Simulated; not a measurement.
# SiO₂: a line through an energy map

How does the energy of SiO2 (P3_121, No. 152; 9 atoms in the cell) vary with c/a of the conventional cell, at volume per atom = 13.87 Å³?

Computed with an electronic-structure code (DFT PBEsol, scalar-relativistic, plane waves, PAW, unless a step's input says otherwise).

16 further runs of the same task are left out: 16 set aside as unsound or not needed. Runs told in other sessions of the task aren't counted.

## (1) The starting structure

The structure is trigonal, space group P3_121 (No. 152). Conventional cell: a = 4.951 Å, b = 4.951 Å, c = 5.443 Å, α = 90.00°, β = 90.00°, γ = 120.00°. Si (site symmetry 2) is surrounded by 4 O at 1.62 Å. O (site symmetry 1) is surrounded by 2 Si at 1.62 Å.

Structure file:

```xyz
9
Lattice="4.9509 0.0000 0.0000 -2.4754 4.2876 0.0000 0.0000 0.0000 5.4430" Properties=species:S:1:pos:R:3 pbc="T T T"
Si    2.3298    0.0000    1.8143
Si   -1.1649    2.0176    3.6287
Si    1.3106    2.2700    0.0000
O     1.3829    1.1432    1.1662
O     3.2694    0.6260    2.9805
O     2.7741    2.5184    4.7948
O     0.2986    1.7692    4.2768
O    -1.0926    3.1444    2.4625
O     0.7939    3.6616    0.6482
```

This cell was relaxed beforehand with the same method: volume 12.84 Å³/atom, gap on the mesh 5.72 eV.

## (2) Plan of the line

The energy is mapped over volume and the cell's shape.

First coordinate, volume per atom: 7 values from 11.30 to 14.38 Å³. Second coordinate, c/a of the conventional cell: 7 values from 1.015 to 1.191.

Nothing else is relaxed (fractional coordinates fixed). Energies count from the relaxed crystal. Points are written as (first, second).

## (3) Grid point (13.87 Å³, 1.015)

input.yaml reads:

```yaml
crystal:
  lattice:
    - [5.2171264585, 0.0, 0.0]
    - [-2.6085632292, 4.5181640478, 0.0]
    - [0.0, 0.0, 5.2938182174]
  atoms:
    - { symbol: Si, position: [0.4705729289, 0.0, 0.3333333333] }
    - { symbol: Si, position: [0.0, 0.4705729289, 0.6666666667] }
    - { symbol: Si, position: [0.5294270711, 0.5294270711, 0.0] }
    - { symbol: O, position: [0.4126348346, 0.2666388283, 0.2142498562] }
    - { symbol: O, position: [0.7333611717, 0.1459960063, 0.5475831895] }
    - { symbol: O, position: [0.8540039937, 0.5873651654, 0.8809165228] }
    - { symbol: O, position: [0.2666388283, 0.4126348346, 0.7857501438] }
    - { symbol: O, position: [0.1459960063, 0.7333611717, 0.4524168105] }
    - { symbol: O, position: [0.5873651654, 0.8540039937, 0.1190834772] }
basis:
  ecutwfc: 520.0
kpoints:
  mp_grid: { grid: [6, 6, 6] }
hamiltonian:
  xc: pbesol
  pseudopotentials: { kind: paw, paw: { folder: soft_1 } }
scf:
  occupations: { method: gaussian, width: 0.05 }
output:
  forces: true
  stress: true
  eigenvalues: true
```

The run is started by

```sh
$ dft run input.yaml --threads 2 --pin off --max-ram 4096MiB --backend cpu --events-out ev --progress --plain --runs-dir out
```

The log of the run, shortened:

```text
Warning: <dir> the record states the generating functional pbe (its physics header spells it `PBE`), which answers neither for hamiltonian.xc's functional nor for the pbesol family's — results may be inconsistent (PPs are generated against a specific XC)
[...]
Warning: RAYON_NUM_THREADS=2 ignored (pool sized by the plan → 2); use --threads N
[...]
Pseudopotentials: kind: paw
Pseudopotential: Si, paw, valence charge 4, recommended cutoff 420 eV (normal), <dir>
Pseudopotential: O, paw, valence charge 6, recommended cutoff 420 eV (normal), <dir>
Functional definition: PBEsol
[...]
Crystal: 9 atoms, lattice volume = 124.785 Å³
Basis set: ecut = 520 eV, 3379 PW (Γ), exchange–correlation on 80×80×80 points (8 copies of the dense FFT grid, shifted against one another)
Bands: 33, of which v1, the nominal top of the filled ones, is band 24 counted from 1 (23 counted from 0)
Symmetry: 6 space group operations
Space group: P3121 (ITA 152), of the structure as read, at distance tolerance 5.0e-5 Å
k-points: 34 of 216 (time reversal used)
[...]
SCF iter   1: F=—  HF=-5243.132781 eV  |F-HF|=—  |Δ(HF+E_count)|=         —  Δρ=1.10e-1  dr2=1.43e1  ethr=3.10e-3  ⟨swp⟩=6.6  Hψ=5736  notcnv=0  defer=17
[...]
SCF iter   8: F=-5239.317595 eV  HF=-5239.317595 eV  |F-HF|=1.67e-8  |Δ(HF+E_count)|=   6.04e-7  Δρ=2.42e-6  dr2=7.71e-9  ethr=2.08e-10  ⟨swp⟩=13.3  Hψ=6364  notcnv=0
[...]
SCF converged after 8 iterations
Free energy (F): -5239.317595 eV
[...]
E sigma→0 (E₀):  -5239.317595 eV
Fermi energy:    4.140900 eV
[...]
--- Forces (eV/Å), atoms counted from 1 ---
  atom   1  Si    -0.72107115     0.00000000    -0.00000000
  atom   2  Si     0.36053557    -0.62446593     0.00000000
  atom   3  Si     0.36053557     0.62446593     0.00000000
  atom   4  O      1.00631013    -0.69186618     0.24355794
  atom   5  O      0.09601862     1.21742322     0.24355794
  atom   6  O     -1.10232875    -0.52555704     0.24355794
  atom   7  O     -1.10232875     0.52555704    -0.24355794
  atom   8  O      1.00631013     0.69186618    -0.24355794
[...]
--- Stress (GPa, compression-positive) ---
      -15.590068      -0.000000      -0.000000
       -0.000000     -15.590068       0.000000
       -0.000000       0.000000      -5.904197
  P = ⅓ Tr σ = -12.3614 GPa (-123.614 kbar)
--- Band table (eV; the first three rows and the last of 34) ---
[...]
```

Run time: 17 s. Hardware: 2 threads of Arm Neoverse N1, shared host; peak memory 0.42 GiB.

Energy on the map's scale: 65 meV/atom.

## (4) The run at (13.87 Å³, 1.042)

input.yaml, as its differences from that of step 3:

```diff
@@ -2,5 +2,5 @@
   lattice:
-    - [5.2171264585, 0.0, 0.0]
-    - [-2.6085632292, 4.5181640478, 0.0]
-    - [0.0, 0.0, 5.2938182174]
+    - [5.1708296165, 0.0, 0.0]
+    - [-2.5854148082, 4.4780698065, 0.0]
+    - [0.0, 0.0, 5.3890386263]
   atoms:
```

The run is started by

```sh
$ dft run input.yaml --threads 2 --pin off --max-ram 4096MiB --backend cpu --events-out ev --progress --plain --runs-dir out
```

The log of the run, shortened:

```text
Warning: <dir> the record states the generating functional pbe (its physics header spells it `PBE`), which answers neither for hamiltonian.xc's functional nor for the pbesol family's — results may be inconsistent (PPs are generated against a specific XC)
[...]
Warning: RAYON_NUM_THREADS=2 ignored (pool sized by the plan → 2); use --threads N
[...]
[... 4 set-up lines as earlier in the session ...]
[...]
Crystal: 9 atoms, lattice volume = 124.785 Å³
Basis set: ecut = 520 eV, 3393 PW (Γ), exchange–correlation on 80×80×90 points (8 copies of the dense FFT grid, shifted against one another)
Bands: 33, of which v1, the nominal top of the filled ones, is band 24 counted from 1 (23 counted from 0)
[... 2 set-up lines as earlier in the session ...]
k-points: 34 of 216 (time reversal used)
[...]
SCF iter   8: F=-5239.430170 eV  HF=-5239.430170 eV  |F-HF|=1.56e-8  |Δ(HF+E_count)|=   5.84e-7  Δρ=2.36e-6  dr2=7.52e-9  ethr=2.08e-10  ⟨swp⟩=14.0  Hψ=6399  notcnv=0
[...]
SCF converged after 8 iterations
Free energy (F): -5239.430170 eV
[...]
E sigma→0 (E₀):  -5239.430170 eV
Fermi energy:    4.147363 eV
[...]
--- Forces (eV/Å), atoms counted from 1 ---
  atom   1  Si    -0.47110576     0.00000000    -0.00000000
  atom   2  Si     0.23555288    -0.40798956     0.00000000
  atom   3  Si     0.23555288     0.40798956     0.00000000
  atom   4  O      0.88204757    -0.47733027     0.04818902
  atom   5  O     -0.02764364     1.00254074     0.04818902
  atom   6  O     -0.85440393    -0.52521047     0.04818902
  atom   7  O     -0.85440393     0.52521047    -0.04818902
  atom   8  O      0.88204757     0.47733027    -0.04818902
[...]
--- Stress (GPa, compression-positive) ---
      -14.517399      -0.000000      -0.000000
       -0.000000     -14.517399      -0.000000
       -0.000000      -0.000000      -8.009735
  P = ⅓ Tr σ = -12.3482 GPa (-123.482 kbar)
--- Band table (eV; the first three rows and the last of 34) ---
[...]
```

Wall time 15 s (2 threads of Arm Neoverse N1, shared host); peak memory 0.43 GiB.

Energy on the map's scale: 52 meV/atom.

## (5) Point (13.87 Å³, 1.070)

input.yaml, as its differences from that of step 4:

```diff
@@ -2,5 +2,5 @@
   lattice:
-    - [5.1708296165, 0.0, 0.0]
-    - [-2.5854148082, 4.4780698065, 0.0]
-    - [0.0, 0.0, 5.3890386263]
+    - [5.1250158998, 0.0, 0.0]
+    - [-2.5625079499, 4.438393964, 0.0]
+    - [0.0, 0.0, 5.4858170191]
   atoms:
```

The run is started by

```sh
$ dft run input.yaml --threads 2 --pin off --max-ram 4096MiB --backend cpu --events-out ev --progress --plain --runs-dir out
```

The log of the run, shortened:

```text
[...]
SCF converged after 8 iterations
Free energy (F): -5239.497685 eV
[...]
E sigma→0 (E₀):  -5239.497685 eV
Fermi energy:    4.149002 eV
[...]
--- Forces (eV/Å), atoms counted from 1 ---
  atom   1  Si    -0.21776150    -0.00000000     0.00000000
  atom   2  Si     0.10888075    -0.18858699    -0.00000000
  atom   3  Si     0.10888075     0.18858699     0.00000000
  atom   4  O      0.75977309    -0.26545136    -0.15130432
  atom   5  O     -0.14999892     0.79070848    -0.15130432
  atom   6  O     -0.60977417    -0.52525712    -0.15130432
  atom   7  O     -0.60977417     0.52525712     0.15130432
  atom   8  O      0.75977309     0.26545136     0.15130432
[...]
--- Stress (GPa, compression-positive) ---
      -13.428903       0.000000      -0.000000
        0.000000     -13.428903       0.000000
       -0.000000       0.000000     -10.215475
  P = ⅓ Tr σ = -12.3578 GPa (-123.578 kbar)
--- Band table (eV; the first three rows and the last of 34) ---
[...]
```

Run time: 15 s. Hardware: 2 threads of Arm Neoverse N1, shared host; peak memory 0.43 GiB.

On the map this point reads 45 meV/atom.

## (6) A further run, with the input changed

input.yaml, as its differences from that of step 5:

```diff
@@ -15,4 +15,2 @@
     - { symbol: O, position: [0.5873651654, 0.8540039937, 0.1190834772] }
-basis:
-  ecutwfc: 520.0
 kpoints:
@@ -23,6 +21,7 @@
 scf:
-  occupations: { method: gaussian, width: 0.05 }
+  occupations: { method: tetrahedron_uncorrected }
 output:
   forces: true
+  eigenvalues: true
   stress: true
-  eigenvalues: true
+total_charge: -1
```

The run is started by

```sh
$ dft run input.yaml --threads 2 --pin off --max-ram 4096MiB --backend cpu --events-out ev --progress --plain --runs-dir out
```

The log of the run, shortened:

```text
Warning: <dir> the record states the generating functional pbe (its physics header spells it `PBE`), which answers neither for hamiltonian.xc's functional nor for the pbesol family's — results may be inconsistent (PPs are generated against a specific XC)
[...]
Warning: RAYON_NUM_THREADS=2 ignored (pool sized by the plan → 2); use --threads N
[...]
[... 4 set-up lines as earlier in the session ...]
[...]
Crystal: 9 atoms, lattice volume = 124.785 Å³
Basis set: ecut = 420 eV, 2509 PW (Γ), exchange–correlation on 72×72×80 points (8 copies of the dense FFT grid, shifted against one another)
Bands: 34, of which v1, the nominal top of the filled ones, is band 25 counted from 1 (24 counted from 0)
[... 2 set-up lines as earlier in the session ...]
k-points: 34 of 216 (time reversal used)
[...]
SCF iter   9: F=-5231.505006 eV  HF=-5231.505006 eV  |F-HF|=2.80e-9  |Δ(HF+E_count)|=   2.50e-7  Δρ=3.60e-6  dr2=4.32e-8  ethr=2.04e-10  ⟨swp⟩=10.7  Hψ=5643  notcnv=0
[...]
SCF converged after 9 iterations
Free energy (F): -5231.505006 eV
[...]
E sigma→0 (E₀):  -5231.505006 eV
Entropy (-TS):   -0.000171 eV (-0.019 meV/atom)
Fermi energy:    8.482948 eV
[...]
--- Forces (eV/Å), atoms counted from 1 ---
  atom   1  Si    -0.21077891     0.00000000    -0.00000000
  atom   2  Si     0.10538946    -0.18253989     0.00000000
  atom   3  Si     0.10538946     0.18253989    -0.00000000
  atom   4  O      0.29279302    -0.23663681     0.03830272
  atom   5  O      0.05853698     0.37188460     0.03830272
  atom   6  O     -0.35133000    -0.13524779     0.03830272
  atom   7  O     -0.35133000     0.13524779    -0.03830272
  atom   8  O      0.29279302     0.23663681    -0.03830272
[...]
--- Stress (GPa, compression-positive) ---
       -5.363618      -0.000000      -0.000000
       -0.000000      -5.363618       0.000000
       -0.000000       0.000000      -3.241904
  P = ⅓ Tr σ = -4.6564 GPa (-46.564 kbar)
--- Band table (eV; the first three rows and the last of 34) ---
[...]
```

Run time: 14 s. Hardware: 2 threads of Arm Neoverse N1, shared host; peak memory 0.38 GiB.

## (7) Can this result be trusted?

This run ends as converged, with warnings (band table not solved further, pseudo functional mismatch). Its log warns: «<dir> the record states the generating functional pbe (its physics header spells it `PBE`) ...»

In the input, total_charge is -1. The net charge is not the one intended, so the run treats another number of electrons.

The way back: delete total_charge (the default then holds).

```
    run     ending   energy change  pressure (GPa)  gap (eV)  force (eV/Å)  cycles  time
 step 5  converged               -           -12.4      5.10          0.82       8  15 s
altered  converged  not comparable            -4.7      0.00          0.38       9  14 s
```

Total energies don't compare across a change of charge; the pressure goes from -12.4 to -4.7 GPa, the Fermi level moves into a band, so no gap parts filled from empty levels (it was 5.10 eV) and the largest force goes from 0.82 to 0.38 eV/Å. The smearing and cutoff changed too.

[end of part 1 of 2]
